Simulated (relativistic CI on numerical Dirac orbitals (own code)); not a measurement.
# Er XLVII (Er⁴⁶⁺): levels and lines, part 2 of 2

Aim: the low levels of Er⁴⁶⁺, their labels and the strongest lines; runs with one setting changed show what the result hangs on.

Calculated with an in-house relativistic CI code, version 4; Dirac-Coulomb-Breit CI, KLI orbitals optimised for each configuration. Earlier steps stand in the parts before.

## (4) Without configuration mixing

Settings of the run:

```ini
atom Er  Z=68  charge=46  electrons=22
nucleus A=166  rms_radius_fm=5.2516
hamiltonian dirac-coulomb  breit=on  qed=on  c_scale=1
orbitals kli  potential=per-configuration
slater_scale 1
correlation none
mixing off
configurations
  [Ar] 3d4
  [Ne] 3s2 3p5 3d5
  [Ne] 3s 3p6 3d5
  [Ar] 3d3 4s
  [Ar] 3d3 4p
  [Ar] 3d3 4d
  [Ne] 3s2 3p5 3d4 4s
  [Ar] 3d3 4f
  [Ne] 3s 3p6 3d4 4s
  [Ne] 3p6 3d5 4p
  [Ne] 3p6 3d6
  [Ne] 3p5 3d7
  [Ne] 3p5 3d6 4s
  [Ne] 3p6 3d5 4s
  [Ne] 3p5 3d5 4s2
  [Ar] 3d2 4s2
  [Ar] 3d 4s2 4p
  [Ar] 3d 4s2 4d
end
```

Result record:

```text
status: converged
levels [i, E_cm, J2, conf, term, w_term, w_jj]:
  - [0, 0, 0, "3s2 3p6 3d4", "3P", 0.5881, 0.9813]
  - [1, 322263.56, 2, "3s2 3p6 3d4", "5D", 0.6054, 0.9832]
  - [2, 412565.23, 8, "3s2 3p6 3d4", "3F", 0.2893, 0.9801]
  - [3, 427749.52, 4, "3s2 3p6 3d4", "5D", 0.4255, 0.8936]
  - [4, 455813.51, 6, "3s2 3p6 3d4", "3F", 0.2931, 0.919]
  - [5, 715363.87, 0, "3s2 3p6 3d4", "5D", 0.6534, 0.9708]
  - [6, 725527.16, 4, "3s2 3p6 3d4", "5D", 0.4527, 0.9163]
  - [7, 732084.05, 8, "3s2 3p6 3d4", "3H", 0.3986, 0.9705]
  - [8, 749437.67, 6, "3s2 3p6 3d4", "5D", 0.4789, 0.9059]
  - [9, 776548.66, 10, "3s2 3p6 3d4", "3H", 0.679, 0.9983]
  - [10, 796636, 12, "3s2 3p6 3d4", "1I", 0.5099, 0.9918]
  - [11, 815016.72, 2, "3s2 3p6 3d4", "3P", 0.4355, 0.9438]
  - "... 188 more rows left out ..."
n_levels_all: 2375
total_energy [Ha]: -11298.894468
configurations [conf, odd, states, E_av_cm, breit_Ha, qed_Ha, corr_Ha]:
  - ["3s2 3p6 3d4", 0, 210, 1.00071e+06, 11.71, 8.581, "-"]
  - ["3s2 3p5 3d5", 1, 1512, 4.09749e+06, 11.61, 8.568, "-"]
  - ["3s 3p6 3d5", 0, 504, 6.8791e+06, 11.64, 8.459, "-"]
  - ["3s2 3p6 3d3 4s", 0, 240, 1.34364e+07, 11.68, 8.63, "-"]
  - ["3s2 3p6 3d3 4p", 1, 720, 1.44872e+07, 11.7, 8.59, "-"]
  - ["3s2 3p6 3d3 4d", 0, 1200, 1.57015e+07, 11.66, 8.585, "-"]
  - ["3s2 3p5 3d4 4s", 1, 2520, 1.64578e+07, 11.58, 8.616, "-"]
  - ["3s2 3p6 3d3 4f", 1, 1680, 1.66702e+07, 11.63, 8.585, "-"]
  - ["3s 3p6 3d4 4s", 0, 840, 1.92558e+07, 11.61, 8.506, "-"]
  - ["3p6 3d5 4p", 1, 1512, 2.61807e+07, 11.56, 8.343, "-"]
  - ["3p6 3d6", 0, 210, 1.28408e+07, 11.58, 8.336, "-"]
  - ["3p5 3d7", 1, 720, 1.59172e+07, 11.49, 8.324, "-"]
  - ["3p5 3d6 4s", 1, 2520, 2.81615e+07, 11.45, 8.369, "-"]
  - ["3p6 3d5 4s", 0, 504, 2.51595e+07, 11.55, 8.382, "-"]
  - "... 4 more rows left out ..."
```

It took 1.3 s on 1 thread of Arm Neoverse V2, shared host.

How the levels moved (cm⁻¹, from the main run's lowest level):

```tsv
level	main run	shift
3d4 [3d3/2^3 3d5/2] J=1	323660	-1396.6
3d4 [3d3/2^3 3d5/2] J=4	413732	-1167.0
3d4 [3d3/2^3 3d5/2] J=2	428327	-577.7
3d4 [3d3/2^3 3d5/2] J=3	455970	-156.1
3d4 [3d3/2^2 3d5/2^2] J=0	715119	+244.6
3d4 [3d3/2^2 3d5/2^2] J=2	726708	-1180.7
3d4 [3d3/2^2 3d5/2^2] J=4	734386	-2301.6
3d4 [3d3/2^2 3d5/2^2] J=3	750331	-893.8
3d4 [3d3/2^2 3d5/2^2] J=5	779144	-2595.0
3d4 [3d3/2^2 3d5/2^2] J=6	800246	-3610.3
3d4 [3d3/2^2 3d5/2^2] J=1	814262	+755.0
3d4 [3d3/2^2 3d5/2^2] J=4 (ii)	842528	+516.4
```

## (5) Non-relativistic limit (c × 1000)

Settings: those of step 4 with these lines changed.

```diff
@@ -2,3 +2,3 @@
 nucleus A=166  rms_radius_fm=5.2516
-hamiltonian dirac-coulomb  breit=on  qed=on  c_scale=1
+hamiltonian dirac-coulomb  breit=off  qed=off  c_scale=1000
 orbitals kli  potential=per-configuration
@@ -6,3 +6,3 @@
 correlation none
-mixing off
+mixing on
 configurations
```

Result record:

```text
status: converged
levels [i, E_cm, J2, conf, term, w_term, w_jj]:
  - [0, 0, 0, "3s2 3p6 3d4", "5D", 0.9993, 0.6875]
  - [1, 0.039699306, 2, "3s2 3p6 3d4", "5D", 0.9993, 0.4797]
  - [2, 0.11910271, 4, "3s2 3p6 3d4", "5D", 0.9993, 0.6595]
  - [3, 0.23819863, 6, "3s2 3p6 3d4", "5D", 0.9993, 0.4797]
  - [4, 0.39699665, 8, "3s2 3p6 3d4", "5D", 0.9993, 0.4637]
  - [5, 142158.66, 8, "3s2 3p6 3d4", "3H", 0.9998, 0.4293]
  - [6, 142158.74, 10, "3s2 3p6 3d4", "3H", 0.9998, 0.6399]
  - [7, 142158.84, 12, "3s2 3p6 3d4", "3H", 0.9998, 0.5999]
  - [8, 155660.88, 0, "3s2 3p6 3d4", "3P", 0.9989, 0.5796]
  - [9, 155661.12, 2, "3s2 3p6 3d4", "3P", 0.9989, 0.483]
  - [10, 155661.59, 4, "3s2 3p6 3d4", "3P", 0.9989, 0.3627]
  - [11, 159365.26, 4, "3s2 3p6 3d4", "3F", 0.9988, 0.4944]
  - [12, 159365.3, 6, "3s2 3p6 3d4", "3F", 0.9988, 0.455]
  - [13, 159365.37, 8, "3s2 3p6 3d4", "3F", 0.9988, 0.359]
  - [14, 173872.58, 6, "3s2 3p6 3d4", "3G", 0.9988, 0.5137]
  - [15, 173872.68, 8, "3s2 3p6 3d4", "3G", 0.9988, 0.4634]
  - "... 184 more rows left out ..."
n_levels_all: 2375
total_energy [Ha]: -10734.851197
configurations [conf, odd, states, E_av_cm, breit_Ha, qed_Ha, corr_Ha]:
  - ["3s2 3p6 3d4", 0, 210, 216474, 0, 0, "-"]
  - ["3s2 3p5 3d5", 1, 1512, 2.4061e+06, 0, 0, "-"]
  - ["3s 3p6 3d5", 0, 504, 3.815e+06, 0, 0, "-"]
  - ["3s2 3p6 3d3 4s", 0, 240, 1.35148e+07, 0, 0, "-"]
  - ["3s2 3p6 3d3 4p", 1, 720, 1.40688e+07, 0, 0, "-"]
  - ["3s2 3p6 3d3 4d", 0, 1200, 1.49505e+07, 0, 0, "-"]
  - ["3s2 3p5 3d4 4s", 1, 2520, 1.56205e+07, 0, 0, "-"]
  - ["3s2 3p6 3d3 4f", 1, 1680, 1.58446e+07, 0, 0, "-"]
  - ["3s 3p6 3d4 4s", 0, 840, 1.70314e+07, 0, 0, "-"]
  - ["3p6 3d5 4p", 1, 1512, 2.11662e+07, 0, 0, "-"]
  - ["3p6 3d6", 0, 210, 7.50186e+06, 0, 0, "-"]
  - ["3p5 3d7", 1, 720, 9.68616e+06, 0, 0, "-"]
  - ["3p5 3d6 4s", 1, 2520, 2.2739e+07, 0, 0, "-"]
  - ["3p6 3d5 4s", 0, 504, 2.06374e+07, 0, 0, "-"]
  - "... 4 more rows left out ..."
```

Wall time 0.8 s (1 thread of Arm Neoverse V2, shared host).

Shifts of the excitation energies against the main run, counted from its lowest level (cm⁻¹): (levels that can't be paired are left out)

```tsv
level	main run	shift
3d4 [3d3/2^3 3d5/2] J=1	323660	-323660.1
3d4 [3d3/2^3 3d5/2] J=2	428327	-428327.1
3d4 [3d3/2^2 3d5/2^2] J=4	734386	-592227.0
3d4 [3d3/2^2 3d5/2^2] J=5	779144	-636984.9
3d4 [3d3/2^2 3d5/2^2] J=1	814262	-658600.6
```

## (6) What each setting moved

This closing draws on all 2 parts.

| run | time | mean size of shift, levels followed (cm⁻¹) | lowest level | ionisation energy (eV) |
| --- | --- | --- | --- | --- |
| main run | 1.3 s | 0 | 3d4 [3d3/2^4] J=0 | 3916.1 |
| correlation estimate p86 | 1.3 s | 0.9 | 3d4 [3d3/2^4] J=0 | 3918.1 |
| without configuration mixing | 1.3 s | 1283 | 3d4 [3d3/2^4] J=0 | - |
| non-relativistic limit (c × 1000) | 0.8 s | 527960 | 3d4 5D0 | - |

The tabulated theoretical ionisation energy (NIST) is 3916 eV.

## (7) Outcome

```
                                                                         quantity                                        value
                                                                     lowest level                            3d4 [3d3/2^4] J=0
                                                                 first excitation         3d4 [3d3/2^3 3d5/2] J=1, 323660 cm⁻¹
                                                 lowest level of the other parity      3p5 3d5 [3p3/2^3 3d5/2] J=4°, 309.23 eV
                                                              levels in the model                                         2375
fastest E1 line (by rate) to the lowest level among the lowest 200 of 2375 levels  3.503 nm, from 3p5 3d5 [3p3/2^3 3d5/2] J=1°
                                                                ionisation energy                                    3916.1 eV
                                  ionisation energy, tabulated theoretical (NIST)                                      3916 eV
```

**Reading.** 3d4 [3d3/2^4] J=0 comes out lowest; its LS label holds 59 % and its jj label 98 %; over the low levels the means are 48 and 96 %, so jj coupling describes them better. The ionisation energy agrees with the tabulated theoretical value within its uncertainty of 4 eV. The largest mover is «non-relativistic limit (c × 1000)» (527960 cm⁻¹ on average). NIST names this ground level 5D0; the leading computed term differs because terms mix. Lifetimes count radiative decay inside the model alone.
